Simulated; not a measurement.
**Y: energies, forces and stress near the listed structure**

Aim: see how energy, forces, stress and gap of Y answer to random distortions, further strains and shifts, swapped elements, distortions that keep the symmetry, other functionals. Nothing is relaxed unless a step says so.

Program: an electronic-structure code. Level of theory: DFT PBEsol, scalar-relativistic, plane waves, PAW. These are calculated values, not measurements.

1 further run of the same task is left out (set aside as unsound or not needed).

### 1 The system as given

It takes space group Fm-3m (No. 225, cubic). Conventional cell: a = 4.970 Å, b = 4.970 Å, c = 4.970 Å, α = 90.00°, β = 90.00°, γ = 90.00°. Y (site symmetry m-3m) is surrounded by 12 Y at 3.51 Å.

Structure file:

```cif
data_structure
_symmetry_space_group_name_H-M 'P 1'
_symmetry_Int_Tables_number 1
_cell_length_a 3.5143
_cell_length_b 3.5143
_cell_length_c 3.5143
_cell_angle_alpha 60.000
_cell_angle_beta 60.000
_cell_angle_gamma 60.000
_cell_volume 30.69
loop_
_atom_site_label
_atom_site_type_symbol
_atom_site_fract_x
_atom_site_fract_y
_atom_site_fract_z
_atom_site_occupancy
Y1 Y 0.00000 0.00000 0.00000 1
```

The structure comes from the Crystallography Open Database.

### 2 A distortion that keeps the symmetry

The change: strain xx, yy, zz, yz, xz, xy = +3.3, +3.3, +3.3, +0.0, +0.0, +0.0 %.

File input.yaml:

```yaml
crystal:
  lattice:
    - [0.0, 2.5673529, 2.5673529]
    - [2.5673529, 0.0, 2.5673529]
    - [2.5673529, 2.5673529, 0.0]
  atoms:
    - { symbol: "Y", position: [0.0, 0.0, 0.0] }
basis:
  ecutwfc: 420
kpoints:
  mp_grid: { grid: [14, 14, 14] }
hamiltonian:
  xc: pbesol
scf:
  occupations: { method: gaussian, width: 0.1 }
output:
  forces: true
  stress: true
  eigenvalues: true
```

On the command line:

```
> dft run input.yaml --threads 1 --pin off --max-ram 1331MiB --backend cpu --events-out ev --progress --plain --runs-dir out
```

What it wrote (excerpt; [...] marks lines left out):

```text
Warning: RAYON_NUM_THREADS=1 ignored (pool sized by the plan → 1); use --threads N
[...]
Pseudopotentials: kind: paw
Pseudopotential: Y, paw, valence charge 11, recommended cutoff 420 eV (normal), Y.paw
Functional definition: PBEsol
[...]
Crystal: 1 atoms, lattice volume = 33.844 Å³
Basis set: ecut = 420 eV, 645 PW (Γ), exchange–correlation on 50×50×50 points (8 copies of the dense FFT grid, shifted against one another)
Bands: 10, of which v1, the nominal top of the filled ones, is band 6 counted from 1 (5 counted from 0)
Symmetry: 48 space group operations
Space group: Fm-3m (ITA 225), of the structure as read, at distance tolerance 3.2e-5 Å
k-points: 104 of 2744
[...]
SCF iter   1: F=—  HF=-3795.023609 eV  |F-HF|=—  |Δ(HF+E_count)|=         —  Δρ=2.39e-3  dr2=1.65e-3  ethr=1.77e-3  ⟨swp⟩=5.0  Hψ=5865  notcnv=0
[...]
SCF iter   6: F=-3795.023344 eV  HF=-3795.023344 eV  |F-HF|=1.20e-8  |Δ(HF+E_count)|=   7.58e-8  Δρ=8.40e-6  dr2=1.78e-8  ethr=9.09e-10  ⟨swp⟩=4.8  Hψ=3641  notcnv=0
[...]
SCF converged after 6 iterations
Free energy (F): -3795.023344 eV
[...]
E sigma→0 (E₀):  -3795.018917 eV
Entropy (-TS):   -0.008855 eV (-8.855 meV/atom)
Fermi energy:    8.949740 eV
[...]
--- Forces (eV/Å), atoms counted from 1 ---
  atom   1  Y     -0.00000000     0.00000000     0.00000000
[...]
--- Stress (GPa, compression-positive) ---
       -3.356289       0.000000      -0.000000
        0.000000      -3.356289      -0.000000
       -0.000000      -0.000000      -3.356289
  P = ⅓ Tr σ = -3.3563 GPa (-33.563 kbar)
--- Band table (eV; the first three rows and the last of 104) ---
  k-point 0: bands = ["-33.7190", "-13.4726", "-13.4726", "-13.4726", "4.2678", "10.6739", "10.6739", "10.6739", "12.5902", "12.5902"]
[...]
```

Run time: 3.9 s. Hardware: 1 thread of an x86-64 CPU, shared host; peak memory 0.33 GiB.

### 3 Another functional, on a distorted cell: r2SCAN

What differs from the listed cell: strain xx, yy, zz, yz, xz, xy = -2.5, -2.5, -2.5, +0.0, +0.0, +0.0 %.

File input.yaml:

```yaml
crystal:
  lattice:
    - [0.0, 2.4219804, 2.4219804]
    - [2.4219804, 0.0, 2.4219804]
    - [2.4219804, 2.4219804, 0.0]
  atoms:
    - { symbol: "Y", position: [0.0, 0.0, 0.0] }
basis:
  ecutwfc: 500
kpoints:
  mp_grid: { grid: [14, 14, 14] }
hamiltonian:
  xc: r2scan
scf:
  occupations: { method: gaussian, width: 0.1 }
output:
  forces: true
  stress: true
  eigenvalues: true
  populations: true
```

On the command line:

```
> dft run input.yaml --threads 1 --pin off --max-ram 1331MiB --backend cpu --events-out ev --progress --plain --runs-dir out
```

What it wrote (excerpt; [...] marks lines left out):

```text
Warning: RAYON_NUM_THREADS=1 ignored (pool sized by the plan → 1); use --threads N
[...]
[... 1 set-up line as earlier in the session ...]
Pseudopotential: Y, paw, valence charge 11, recommended cutoff 500 eV (meta_gga), Y.paw
Functional definition: r2SCAN
[...]
Crystal: 1 atoms, lattice volume = 28.415 Å³
Basis set: ecut = 500 eV, 725 PW (Γ), exchange–correlation on 100×100×100 points (64 copies of the dense FFT grid, shifted against one another)
Bands: 10, of which v1, the nominal top of the filled ones, is band 6 counted from 1 (5 counted from 0)
[... 1 set-up line as earlier in the session ...]
Space group: Fm-3m (ITA 225), of the structure as read, at distance tolerance 3.1e-5 Å
k-points: 104 of 2744
[...]
SCF iter   1: F=—  HF=-3859.528171 eV  |F-HF|=—  |Δ(HF+E_count)|=         —  Δρ=4.15e-3  dr2=2.74e-3  dr2_τ=2.63e-3  ethr=1.77e-3  ⟨swp⟩=5.0  Hψ=6028  notcnv=0
[...]
SCF iter   6: F=-3859.564432 eV  HF=-3859.564432 eV  |F-HF|=3.11e-8  |Δ(HF+E_count)|=   2.41e-7  Δρ=1.12e-5  dr2=2.29e-8  dr2_τ=4.12e-10  ethr=9.09e-10  ⟨swp⟩=5.8  Hψ=4669  notcnv=0
[...]
SCF converged after 6 iterations
Free energy (F): -3859.564432 eV
[...]
E sigma→0 (E₀):  -3859.560700 eV
Entropy (-TS):   -0.007465 eV (-7.465 meV/atom)
Fermi energy:    11.180776 eV
[...]
--- Forces (eV/Å), atoms counted from 1 ---
  atom   1  Y     -0.00000000    -0.00000000     0.00000000
[...]
--- Stress (GPa, compression-positive) ---
        7.421121       0.000000       0.000000
        0.000000       7.421121       0.000000
        0.000000       0.000000       7.421121
  P = ⅓ Tr σ = 7.4211 GPa (74.211 kbar)
--- Band table (eV; the first three rows and the last of 104) ---
  k-point 0: bands = ["-32.6865", "-11.5946", "-11.5946", "-11.5946", "6.0208", "13.3519", "13.3519", "13.3519", "15.8517", "15.8517"]
[...]
--- Löwdin populations: 1 site ---
  site symbol       q [e]
     0      Y     10.9553
  spilling = 0.004061 (of n_electrons = 11.000000)
```

It took 9.8 s on 1 thread of an x86-64 CPU, shared host; peak memory 0.39 GiB.

By site:

```
atom  Löwdin electrons
  Y1             10.96
```

### 4 A random distortion, cell strained

The change: strain xx, yy, zz, yz, xz, xy = +1.5, +3.5, +2.6, -0.3, +0.3, +0.3 %.

File input.yaml:

```yaml
crystal:
  lattice:
    - [0.0151088, 2.5638739, 2.54148405]
    - [2.53129555, -0.0007952, 2.55738805]
    - [2.52930755, 2.5777899, 0.0011928]
  atoms:
    - { symbol: "Y", position: [0.0, 0.0, 0.0] }
basis:
  ecutwfc: 420
kpoints:
  mp_grid: { grid: [12, 12, 12] }
hamiltonian:
  xc: pbesol
scf:
  occupations: { method: gaussian, width: 0.1 }
output:
  forces: true
  stress: true
  eigenvalues: true
```

On the command line:

```
> dft run input.yaml --threads 1 --pin off --max-ram 1331MiB --backend cpu --events-out ev --progress --plain --runs-dir out
```

What it wrote (excerpt; [...] marks lines left out):

```text
Warning: RAYON_NUM_THREADS=1 ignored (pool sized by the plan → 1); use --threads N
[...]
[... 3 set-up lines as earlier in the session ...]
[...]
Crystal: 1 atoms, lattice volume = 33.066 Å³
Basis set: ecut = 420 eV, 635 PW (Γ), exchange–correlation on 50×50×50 points (8 copies of the dense FFT grid, shifted against one another)
Bands: 10, of which v1, the nominal top of the filled ones, is band 6 counted from 1 (5 counted from 0)
Symmetry: 2 space group operations
Space group: P-1 (ITA 2), of the structure as read, at distance tolerance 3.2e-5 Å
k-points: 868 of 1728
[...]
SCF iter   1: F=—  HF=-3795.036409 eV  |F-HF|=—  |Δ(HF+E_count)|=         —  Δρ=2.49e-3  dr2=1.82e-3  ethr=1.77e-3  ⟨swp⟩=5.0  Hψ=48728  notcnv=0
[...]
SCF iter   6: F=-3795.036104 eV  HF=-3795.036104 eV  |F-HF|=1.32e-8  |Δ(HF+E_count)|=   9.46e-8  Δρ=8.80e-6  dr2=1.93e-8  ethr=9.09e-10  ⟨swp⟩=4.7  Hψ=31410  notcnv=0
[...]
SCF converged after 6 iterations
Free energy (F): -3795.036104 eV
[...]
E sigma→0 (E₀):  -3795.031710 eV
Entropy (-TS):   -0.008789 eV (-8.789 meV/atom)
Fermi energy:    9.194496 eV
[...]
--- Forces (eV/Å), atoms counted from 1 ---
  atom   1  Y      0.00000000     0.00000000     0.00000000
[...]
--- Stress (GPa, compression-positive) ---
       -2.353080      -0.149769      -0.199202
       -0.149769      -2.903969       0.163918
       -0.199202       0.163918      -2.625773
  P = ⅓ Tr σ = -2.6276 GPa (-26.276 kbar)
--- Band table (eV; the first three rows and the last of 868) ---
  k-point 0: bands = ["-33.3991", "-13.1409", "-13.1404", "-13.1334", "4.4888", "10.8705", "10.9453", "11.0597", "12.8349", "13.0237"]
[...]
```

It took 31 s on 1 thread of an x86-64 CPU, shared host; peak memory 0.57 GiB.

### 5 Random moves and strain, cell strained

The change: strain xx, yy, zz, yz, xz, xy = +0.6, +1.1, +1.6, -0.2, +0.1, -0.1 %.

Changes to input.yaml since step 4:

```diff
@@ -2,5 +2,5 @@
   lattice:
-    - [0.0151088, 2.5638739, 2.54148405]
-    - [2.53129555, -0.0007952, 2.55738805]
-    - [2.52930755, 2.5777899, 0.0011928]
+    - [0.0, 2.5081602, 2.5211319]
+    - [2.5026932, -0.00588945, 2.52702135]
+    - [2.4991148, 2.51047125, -0.00231105]
   atoms:
```

On the command line:

```
> dft run input.yaml --threads 1 --pin off --max-ram 1331MiB --backend cpu --events-out ev --progress --plain --runs-dir out
```

What it wrote (excerpt; [...] marks lines left out):

```text
Warning: RAYON_NUM_THREADS=1 ignored (pool sized by the plan → 1); use --threads N
[...]
[... 3 set-up lines as earlier in the session ...]
[...]
Crystal: 1 atoms, lattice volume = 31.732 Å³
Basis set: ecut = 420 eV, 609 PW (Γ), exchange–correlation on 48×48×48 points (8 copies of the dense FFT grid, shifted against one another)
Bands: 10, of which v1, the nominal top of the filled ones, is band 6 counted from 1 (5 counted from 0)
[... 2 set-up lines as earlier in the session ...]
k-points: 868 of 1728
[...]
SCF iter   1: F=—  HF=-3795.052980 eV  |F-HF|=—  |Δ(HF+E_count)|=         —  Δρ=2.38e-3  dr2=1.43e-3  ethr=1.77e-3  ⟨swp⟩=5.0  Hψ=48867  notcnv=0
[...]
SCF iter   6: F=-3795.052756 eV  HF=-3795.052756 eV  |F-HF|=5.61e-9  |Δ(HF+E_count)|=   4.38e-8  Δρ=6.32e-6  dr2=8.84e-9  ethr=9.09e-10  ⟨swp⟩=4.2  Hψ=24991  notcnv=0
[...]
SCF converged after 6 iterations
Free energy (F): -3795.052756 eV
[...]
E sigma→0 (E₀):  -3795.048540 eV
Entropy (-TS):   -0.008432 eV (-8.432 meV/atom)
Fermi energy:    9.653241 eV
[...]
--- Forces (eV/Å), atoms counted from 1 ---
  atom   1  Y      0.00000000     0.00000000     0.00000000
[...]
--- Stress (GPa, compression-positive) ---
       -1.028679       0.046573      -0.046118
        0.046573      -1.154032       0.104651
       -0.046118       0.104651      -1.310908
  P = ⅓ Tr σ = -1.1645 GPa (-11.645 kbar)
--- Band table (eV; the first three rows and the last of 868) ---
  k-point 0: bands = ["-32.8283", "-12.5401", "-12.5375", "-12.5367", "4.8958", "11.4189", "11.4766", "11.5094", "13.4931", "13.5946"]
[...]
```

It took 28 s on 1 thread of an x86-64 CPU, shared host; peak memory 0.56 GiB.

### 6 A change within the space group

Against the listed cell: strain xx, yy, zz, yz, xz, xy = -1.4, -1.4, -1.4, +0.0, +0.0, +0.0 %.

File input.yaml:

```yaml
crystal:
  lattice:
    - [0.0, 2.45058275, 2.45058275]
    - [2.45058275, 0.0, 2.45058275]
    - [2.45058275, 2.45058275, 0.0]
  atoms:
    - { symbol: "Y", position: [0.0, 0.0, 0.0] }
basis:
  ecutwfc: 420
kpoints:
  mp_grid: { grid: [14, 14, 14] }
hamiltonian:
  xc: pbesol
scf:
  occupations: { method: gaussian, width: 0.1 }
output:
  forces: true
  stress: true
  eigenvalues: true
```

On the command line:

```
> dft run input.yaml --threads 1 --pin off --max-ram 1331MiB --backend cpu --events-out ev --progress --plain --runs-dir out
```

What it wrote (excerpt; [...] marks lines left out):

```text
Warning: RAYON_NUM_THREADS=1 ignored (pool sized by the plan → 1); use --threads N
[...]
[... 3 set-up lines as earlier in the session ...]
[...]
Crystal: 1 atoms, lattice volume = 29.433 Å³
Basis set: ecut = 420 eV, 561 PW (Γ), exchange–correlation on 48×48×48 points (8 copies of the dense FFT grid, shifted against one another)
Bands: 10, of which v1, the nominal top of the filled ones, is band 6 counted from 1 (5 counted from 0)
[... 2 set-up lines as earlier in the session ...]
k-points: 104 of 2744
[...]
SCF iter   1: F=—  HF=-3795.048448 eV  |F-HF|=—  |Δ(HF+E_count)|=         —  Δρ=2.24e-3  dr2=8.29e-4  ethr=1.77e-3  ⟨swp⟩=5.0  Hψ=5883  notcnv=0
[...]
SCF iter   6: F=-3795.048369 eV  HF=-3795.048369 eV  |F-HF|=1.99e-9  |Δ(HF+E_count)|=   1.86e-8  Δρ=3.99e-6  dr2=3.22e-9  ethr=5.28e-10  ⟨swp⟩=2.5  Hψ=3799  notcnv=0
[...]
SCF converged after 6 iterations
Free energy (F): -3795.048369 eV
[...]
E sigma→0 (E₀):  -3795.044482 eV
Entropy (-TS):   -0.007774 eV (-7.774 meV/atom)
Fermi energy:    10.565677 eV
[...]
--- Forces (eV/Å), atoms counted from 1 ---
  atom   1  Y     -0.00000000    -0.00000000    -0.00000000
[...]
--- Stress (GPa, compression-positive) ---
        2.073063       0.000000       0.000000
        0.000000       2.073063      -0.000000
        0.000000      -0.000000       2.073063
  P = ⅓ Tr σ = 2.0731 GPa (20.731 kbar)
--- Band table (eV; the first three rows and the last of 104) ---
  k-point 0: bands = ["-31.7572", "-11.3986", "-11.3986", "-11.3986", "5.6981", "12.4390", "12.4390", "12.4390", "14.7144", "14.7144"]
[...]
```

It took 3.9 s on 1 thread of an x86-64 CPU, shared host; peak memory 0.32 GiB.

[end of part 1 of 2]
